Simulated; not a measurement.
# C2H10In2SSi: a spread of methods and bases, part 2 of 2

Gaussian basis; the settings change from run to run. The steps go on from the part before.

**7. r2SCAN/x2c-TZVPPall**

Set apart from the defaults: atoms shaken by 0.03 Å.

File in.yaml:

```yaml
crystal:
  periodic: [false, false, false]
  atoms:
    - {symbol: C, position_ang: [-0.803258, -0.979163, 1.998475]}
    - {symbol: S, position_ang: [0.627786, -1.821275, 1.143118]}
    - {symbol: In, position_ang: [1.036794, -0.449863, -0.722557]}
    - {symbol: C, position_ang: [2.638857, -1.299376, -1.987385]}
    - {symbol: Si, position_ang: [-0.477276, 1.580867, -1.010821]}
    - {symbol: In, position_ang: [-2.253704, 1.780592, 0.858924]}
    - {symbol: H, position_ang: [-1.704370, -0.930085, 1.385745]}
    - {symbol: H, position_ang: [-0.468290, 0.021080, 2.348693]}
    - {symbol: H, position_ang: [-1.049959, -1.550140, 2.870496]}
    - {symbol: H, position_ang: [3.098915, -2.101072, -1.473505]}
    - {symbol: H, position_ang: [3.375101, -0.534112, -2.072723]}
    - {symbol: H, position_ang: [2.285345, -1.504249, -2.923476]}
    - {symbol: H, position_ang: [0.390720, 2.789109, -1.082957]}
    - {symbol: H, position_ang: [-1.094126, 1.480934, -2.395003]}
    - {symbol: H, position_ang: [-3.741883, 0.903114, 0.744405]}
    - {symbol: H, position_ang: [-1.758544, 2.621217, 2.329470]}
basis:
  gaussian: {orbitals: x2c-TZVPPall}
hamiltonian: {xc: {name: r2SCAN}}
output: {forces: true}
```

Command:

```bash
dft run in.yaml --threads 2 --pin off --events-out ev --progress --plain --max-ram 32768MiB --backend cuda --devices 0, --max-vram 18GiB
```

Output:

```text
Functional definition: r2SCAN
  name "r2SCAN"
  cite "Furness, Kaplan, Ning, Perdew & Sun, J. Phys. Chem. Lett. 11, 8208 (2020) doi:10.1021/acs.jpclett.0c02405"
  cite "Furness, Kaplan, Ning, Perdew & Sun, J. Phys. Chem. Lett. 11, 9248 (2020) doi:10.1021/acs.jpclett.0c03077"
  parent r2scan
  parameter k0 = 0.174
  parameter k1 = 0.065
  parameter a1 = 4.9479
  exchange = r2scan_x(k0 = k0, k1 = k1, a1 = a1)
  correlation = r2scan_c
2650 factors; their error is unknown
mean field evaluation 1: about -341044.6771 eV, gradient 8.1e1 eV
mean field evaluation 2: about -341018.0804 eV, gradient 1.2e2 eV
mean field evaluation 4: about -341060.0977 eV, gradient 1.2e1 eV
mean field evaluation 8: about -341060.4542 eV, gradient 3.9e-1 eV
mean field evaluation 16: about -341060.4074 eV, gradient 9.7e-4 eV
mean field -341060.40737974 eV, -12533.7387921583 hartree, gradient 6.3e-5 eV, S^2 0.000000; 0 other end points of the search recorded, 0 dependent functions left out
the calculation of the forces begins
reference -341060.40739909 eV, -12533.7387928693 hartree; 75, 75 occupied and 331, 331 virtual orbitals, 2650 factors
Total energy: -341060.40739909 eV, -12533.7387928693 hartree
Relativity: scalar
Atom 0 at    -0.803258    -0.979163     1.998475 Å, force     0.876846     0.652528    -0.243746 eV/Å
Atom 1 at     0.627786    -1.821275     1.143118 Å, force    -0.752282    -0.163336     0.831973 eV/Å
Atom 2 at     1.036794    -0.449863    -0.722557 Å, force     0.486093    -0.078609    -0.870622 eV/Å
Atom 3 at     2.638857    -1.299376    -1.987385 Å, force    -0.143595     1.478255     2.473720 eV/Å
Atom 4 at    -0.477276     1.580867    -1.010821 Å, force    -0.475465     0.301064    -0.391212 eV/Å
Atom 5 at    -2.253704     1.780592     0.858924 Å, force     0.396258    -0.073799     0.219155 eV/Å
Atom 6 at    -1.704370    -0.930085     1.385745 Å, force     0.115545     0.021279    -0.201432 eV/Å
Atom 7 at    -0.468290     0.021080     2.348693 Å, force    -0.325114    -0.495369    -0.267400 eV/Å
Atom 8 at    -1.049959    -1.550140     2.870496 Å, force    -0.055375    -0.418294     0.506244 eV/Å
Atom 9 at     3.098915    -2.101072    -1.473505 Å, force     0.216694    -1.107634     0.319133 eV/Å
Atom 10 at     3.375101    -0.534112    -2.072723 Å, force     0.621762     0.769191    -0.137695 eV/Å
Atom 11 at     2.285345    -1.504249    -2.923476 Å, force    -0.954534    -0.863237    -2.374768 eV/Å
Atom 12 at     0.390720     2.789109    -1.082957 Å, force     0.067143     0.033366     0.047527 eV/Å
Atom 13 at    -1.094126     1.480934    -2.395003 Å, force     0.152480    -0.042435     0.366006 eV/Å
Atom 14 at    -3.741883     0.903114     0.744405 Å, force    -0.008345     0.119070     0.030108 eV/Å
Atom 15 at    -1.758544     2.621217     2.329470 Å, force    -0.218109    -0.132039    -0.306991 eV/Å
Dipole moment:    -0.036156     0.176381    -0.119304 e Å
```

It took 8 s on 1 × H100 (card shared with other runs) with 2 threads of AMD EPYC 7R13, shared host.

Largest force 2.885 eV/Å, dipole 1.04 D.

**8. PBE0/def2-SVPD**

Options: D3(BJ) with three-body dispersion.

File in.yaml:

```yaml
crystal:
  periodic: [false, false, false]
  atoms:
    - {symbol: C, position_ang: [-0.796772, -0.981269, 2.010641]}
    - {symbol: S, position_ang: [0.583159, -1.818594, 1.181752]}
    - {symbol: In, position_ang: [1.021131, -0.469738, -0.763258]}
    - {symbol: C, position_ang: [2.634756, -1.256328, -1.946429]}
    - {symbol: Si, position_ang: [-0.491361, 1.596241, -1.044127]}
    - {symbol: In, position_ang: [-2.187217, 1.751553, 0.862074]}
    - {symbol: H, position_ang: [-1.690118, -0.965942, 1.380190]}
    - {symbol: H, position_ang: [-0.517631, 0.026695, 2.330077]}
    - {symbol: H, position_ang: [-1.042947, -1.549479, 2.908316]}
    - {symbol: H, position_ang: [3.071032, -2.124961, -1.454017]}
    - {symbol: H, position_ang: [3.401102, -0.492215, -2.083888]}
    - {symbol: H, position_ang: [2.259826, -1.547969, -2.928844]}
    - {symbol: H, position_ang: [0.412663, 2.783041, -1.110652]}
    - {symbol: H, position_ang: [-1.139592, 1.474042, -2.383956]}
    - {symbol: H, position_ang: [-3.721101, 0.966571, 0.731107]}
    - {symbol: H, position_ang: [-1.796912, 2.608341, 2.311004]}
basis:
  gaussian: {orbitals: def2-SVPD}
hamiltonian: {xc: {name: PBE0}, dispersion: d3bjatm}
```

Command:

```bash
dft run in.yaml --threads 2 --pin off --events-out ev --progress --plain --max-ram 32768MiB --backend cpu
```

Output:

```text
Functional definition: PBE0
  name "PBE0"
  cite "Adamo & Barone, J. Chem. Phys. 110, 6158 (1999) doi:10.1063/1.478522"
  cite "Perdew, Burke & Ernzerhof, Phys. Rev. Lett. 77, 3865 (1996) doi:10.1103/PhysRevLett.77.3865"
  parent pbe
  parameter a = 0.25
  parameter kappa = 0.804
  parameter beta = 0.06672455060314922
  exchange = (1 - a)*pbe_x(kappa = kappa, mu = beta*pi^2/3) + a*exact_x
  correlation = pbe_c(beta = beta)
2328 factors; their error is unknown
mean field evaluation 1: about -31272.4991 eV, gradient 5.7e1 eV
mean field evaluation 2: about -31267.0355 eV, gradient 6.8e1 eV
mean field evaluation 4: about -31280.7937 eV, gradient 2.9e0 eV
mean field evaluation 8: about -31280.8198 eV, gradient 4.1e-2 eV
mean field evaluation 16: about -31281.0863 eV, gradient 1.3e-4 eV
mean field -31281.08625371 eV, -1149.5587167419 hartree, gradient 2.4e-5 eV, S^2 0.000000; 0 other end points of the search recorded, 0 dependent functions left out
reference -31281.08631636 eV, -1149.5587190445 hartree; 47, 47 occupied and 188, 188 virtual orbitals, 2328 factors
Total energy: -31281.51666596 eV, -1149.5745341003 hartree
```

Run time: 8.5 s. Hardware: 2 threads of AMD EPYC 7R13, shared host.

**9. All runs side by side**

| level | charge | multiplicity | geometry | functions | energy (eV) | time |
| --- | --- | --- | --- | --- | --- | --- |
| PBE-QIDH/def2-TZVPP | 1 | 2 | relaxed | 386 | -31265.353 | 50 s |
| PBE/def2-TZVPD | 0 | 1 | scaled | 365 | -31284.922 | 8 s |
| wB97X-V/def2-mTZVP | 0 | 1 | relaxed | 184 | -31294.487 | 25 s |
| PBE0-DH/def2-TZVPD | 0 | 1 | scaled | 365 | -31322.922 | 23 s |
| CAM-B3LYP/STO-3G | 0 | 1 | relaxed | 92 | -330108.103 | 13 s |
| r2SCAN/x2c-TZVPPall | 0 | 1 | shaken | 406 | -341060.407 | 8 s |
| PBE0/def2-SVPD | 0 | 1 | relaxed | 235 | -31281.517 | 8.5 s |

**10. Outcome**

This closing draws on all 2 parts.

```
                                         quantity                      value
                                             runs                          7
                                         quickest        PBE/def2-TZVPD, 8 s
                                          slowest  PBE-QIDH/def2-TZVPP, 50 s
spread of total energies, same state and geometry                298826.6 eV
                  dipole, same state and geometry             0.63 to 1.67 D
```

PBE-QIDH/def2-TZVPP took 6 times as long as PBE/def2-TZVPD. The jobs differ in tasks and options as well as level. The totals spread over 298827 eV; they can't be compared across methods or bases. At the PBE0-D4/def2-TZVP geometry and in the same state, runs without warnings or point charges leave forces up to 2.54 eV/Å (CAM-B3LYP/STO-3G), against 2.9 eV/Å where the atoms were moved.
